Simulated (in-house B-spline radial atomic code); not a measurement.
**Md⁵¹⁺: ionisation energy by several methods**

Wanted: one ionisation energy, Md⁵¹⁺ to configuration [Kr] 4d10 4f3, up the ladder of functionals.

The numbers are computed with in-house B-spline radial atomic code version 1 (Dirac-Coulomb, several functionals; spherical all-electron atom at the radial basis limit), except any that are marked as measured or tabulated.

### 1 What is computed

| Property | Result |
| --- | --- |
| element | mendelevium (Z = 101) |
| charge | +51 |
| electrons | 50 |
| configuration | [Kr] 4d10 4f4 |
| nucleus | Fermi, rms radius 5.892 fm |

Outer shells as boxes (Hund's rule):

[Kr] 4d10 4f4
```
[Kr] core
4d [↑↓][↑↓][↑↓][↑↓][↑↓]
4f [↑ ][↑ ][↑ ][↑ ][  ][  ][  ]
```

The boxes only draw the filling; these runs are spin-restricted and spherical.

### 2 PBE, a GGA

Settings of the run:

```ini
Z = 101
electrons = 50.0
configuration = [Kr] 4d10 4f4
hamiltonian = dirac
method = pbe,pbe
spin_polarised = False
nucleus = fermi
rms_radius = 5.892056891708521
mass_number = 258
atomic_mass = 258.098433634
speed_of_light = 137.035999084
```

Main fields of the result record, rounded:

```text
{
  "status": "converged",
  "scf [iteration, energy, orbital gradient]": [
    [1, -33908.1350996, 10.5],
    [2, -34040.5985729, 1.79],
    [3, -34048.4165688, 0.656],
    [4, -34049.529508, 0.24],
    [5, -34049.6956745, 0.0638],
    [6, -34049.7080152, 0.00095],
    [7, -34049.7080173, 1.45e-05],
    [8, -34049.7080173, 2.6e-07]
  ],
  "energy [hartree]": {"total": -34049.7080174, "kinetic": 44609.1531029, "nuclear": -85731.4664929, "coulomb": 7542.02929009, "xc": -469.423917373},
  "breit [hartree]": {"gaunt": 58.25142, "retardation": -5.998826, "frequency_dependence": -1.564662},
  "qed [hartree]": {"self_energy": 51.55459, "uehling": -15.03086, "wichmann_kroll": 0.8803071},
  "recoil [hartree]": 0.0401362,
  "total_with_corrections [hartree]": -33961.5759029,
  "orbitals [hartree, bohr; first row names the columns]": [
    ["name", "occ", "eps", "<r>", "<r^2>", "<1/r>", "r_max", "density_at_nucleus", "small_component", "breit_shift", "self_energy", "hyperfine_A/g_I (MHz)"],
    ["1s1/2", 2.0, -5446.6317, 0.011814, 0.00019898, 146.38, 0.0067781, 4431300.0, 0.15888, 26.169, 19.07, 733640000.0],
    ["2s1/2", 2.0, -1127.3113, 0.048649, 0.0028808, 37.9, 0.041832, 834120.0, 0.038225, 3.7458, 3.3991, 126700000.0],
    ["2p1/2", 2.0, -1095.2964, 0.038761, 0.0019333, 37.996, 0.028905, 123480.0, 0.038532, 5.9822, 0.65794, 44865000.0],
    ["2p3/2", 4.0, -868.88669, 0.050293, 0.0030865, 25.421, 0.039086, "-", 0.031162, 3.5026, 0.44208, 2201700.0],
    ["3s1/2", 2.0, -357.50307, 0.12672, 0.018544, 13.694, 0.11857, 204790.0, 0.013433, 0.91832, 0.81857, 30683000.0],
    ["3p1/2", 2.0, -342.66021, 0.11821, 0.016443, 13.624, 0.10895, 34201.0, 0.013417, 1.3771, 0.19136, 11284000.0],
    ["3p3/2", 4.0, -288.54453, 0.13826, 0.022238, 10.294, 0.12867, "-", 0.011292, 0.82723, 0.13101, 557250.0],
    ["3d3/2", 4.0, -265.47959, 0.11854, 0.016459, 10.176, 0.098176, "-", 0.011139, 0.72539, 0.0020378, 295750.0],
    ["3d5/2", 6.0, -255.13064, 0.12426, 0.017958, 9.5784, 0.10324, "-", 0.010644, 0.55863, 0.023309, 107590.0],
    ["4s1/2", 2.0, -152.82157, 0.26281, 0.078049, 6.1857, 0.25684, 63767.0, 0.0055669, 0.28988, 0.25304, 9518800.0],
    ["4p1/2", 2.0, -145.95825, 0.25816, 0.075936, 6.1006, 0.25116, 10812.0, 0.0054866, 0.41875, 0.058144, 3487400.0],
    ["4p3/2", 4.0, -129.25654, 0.29046, 0.095714, 4.9601, 0.28455, "-", 0.0047418, 0.24782, 0.040933, 176800.0],
    ["4d3/2", 4.0, -118.65046, 0.27909, 0.0894, 4.8238, 0.26867, "-", 0.0045515, 0.20701, 0.00166, 90525.0],
    ["4d5/2", 6.0, -115.50372, 0.28767, 0.094764, 4.6146, 0.27739, "-", 0.0043837, 0.15767, 0.0078901, 33093.0],
    ["4f5/2", 1.7143, -102.49254, 0.26091, 0.077311, 4.4262, 0.22405, "-", 0.0040603, 0.10739, -0.0016127, 18476.0],
    ["4f7/2", 2.2857, -101.51784, 0.26474, 0.079442, 4.3487, 0.22757, "-", 0.0039923, 0.078798, 0.0013722, 9785.6]
  ],
  "sum_r [bohr^k]": {"-1": 849.1502, "1": 8.760784, "2": 2.286005},
  "density_at_nucleus [bohr^-3]": 11404860.0,
  "ionisation_energy [hartree]": 103.523074,
  "ionisation_energy_with_corrections [hartree]": 103.499119
}
```

It took 1.1 s on 1 thread, shared host.

The run also solves the next ion with the same method; the record keeps the difference, ionisation_energy.

### 3 BP86, a GGA

Settings: those of step 2 with these lines changed.

```diff
@@ -4,3 +4,3 @@
 hamiltonian = dirac
-method = pbe,pbe
+method = b88,p86
 spin_polarised = False
```

Result record:

```text
{
  "status": "converged",
  "iterations": 8,
  "energy [hartree]": {"total": -34052.785625, "kinetic": 44613.7769183, "nuclear": -85736.562719, "coulomb": 7542.5327625, "xc": -472.532586831},
  "breit [hartree]": {"gaunt": 58.25992, "retardation": -5.999889, "frequency_dependence": -1.565068},
  "qed [hartree]": {"self_energy": 51.55908, "uehling": -15.03239, "wichmann_kroll": 0.8803803},
  "recoil [hartree]": 0.04013761,
  "total_with_corrections [hartree]": -33964.6434517,
  "orbitals [hartree, bohr; first row names the columns]": [
    ["name", "occ", "eps", "<r>"],
    ["1s1/2", 2.0, -5447.138, 0.011813],
    ["2s1/2", 2.0, -1127.4051, 0.048646],
    ["2p1/2", 2.0, -1095.4458, 0.038757],
    ["2p3/2", 4.0, -868.96677, 0.05029],
    ["3s1/2", 2.0, -357.53422, 0.12672],
    ["3p1/2", 2.0, -342.70143, 0.1182],
    ["3p3/2", 4.0, -288.57211, 0.13825],
    ["3d3/2", 4.0, -265.49779, 0.11853],
    ["3d5/2", 6.0, -255.14745, 0.12426],
    ["4s1/2", 2.0, -152.83677, 0.2628],
    ["4p1/2", 2.0, -145.97596, 0.25814],
    ["4p3/2", 4.0, -129.27097, 0.29043],
    ["4d3/2", 4.0, -118.66096, 0.27905],
    ["4d5/2", 6.0, -115.51355, 0.28763],
    ["4f5/2", 1.7143, -102.50103, 0.26087],
    ["4f7/2", 2.2857, -101.52613, 0.2647]
  ],
  "sum_r [bohr^k]": {"-1": 849.2007, "1": 8.759926, "2": 2.28539},
  "ionisation_energy [hartree]": 103.531635,
  "ionisation_energy_with_corrections [hartree]": 103.507685
}
```

Wall time 1.1 s (1 thread, shared host).

### 4 The ladder

| method | rung | total energy (hartree) | ΔSCF (eV) | with Breit, QED, recoil (eV) | −ε highest (eV) | corrected ΔSCF less tabulated (eV) |
| --- | --- | --- | --- | --- | --- | --- |
| PBE | GGA | -34049.7080 | 2817.01 | 2816.35 | 2762.44 (4f7/2) | +56.35 |
| BP86 | GGA | -34052.7856 | 2817.24 | 2816.59 | 2762.67 (4f7/2) | +56.59 |

Tables give 2760 ± 140 eV (tabulated theoretical; NIST Atomic Spectra Database) for the ionisation energy. PBE misses by +56.35 eV, the least, and BP86 by +56.59 eV (2.1 %), the most. The table's own uncertainty is as large as these misses, so the order means little. 

Members of this set that are not shown: 2 used exact exchange with fractional occupations of an open shell, which is unsound here.

What each method cost (CPU seconds, one thread, shared host; runs marked * also made radial tables):

| method | CPU time | miss (eV) |
| --- | --- | --- |
| PBE | 1.1 s | +56.35 |
| BP86 | 1.1 s | +56.59 |
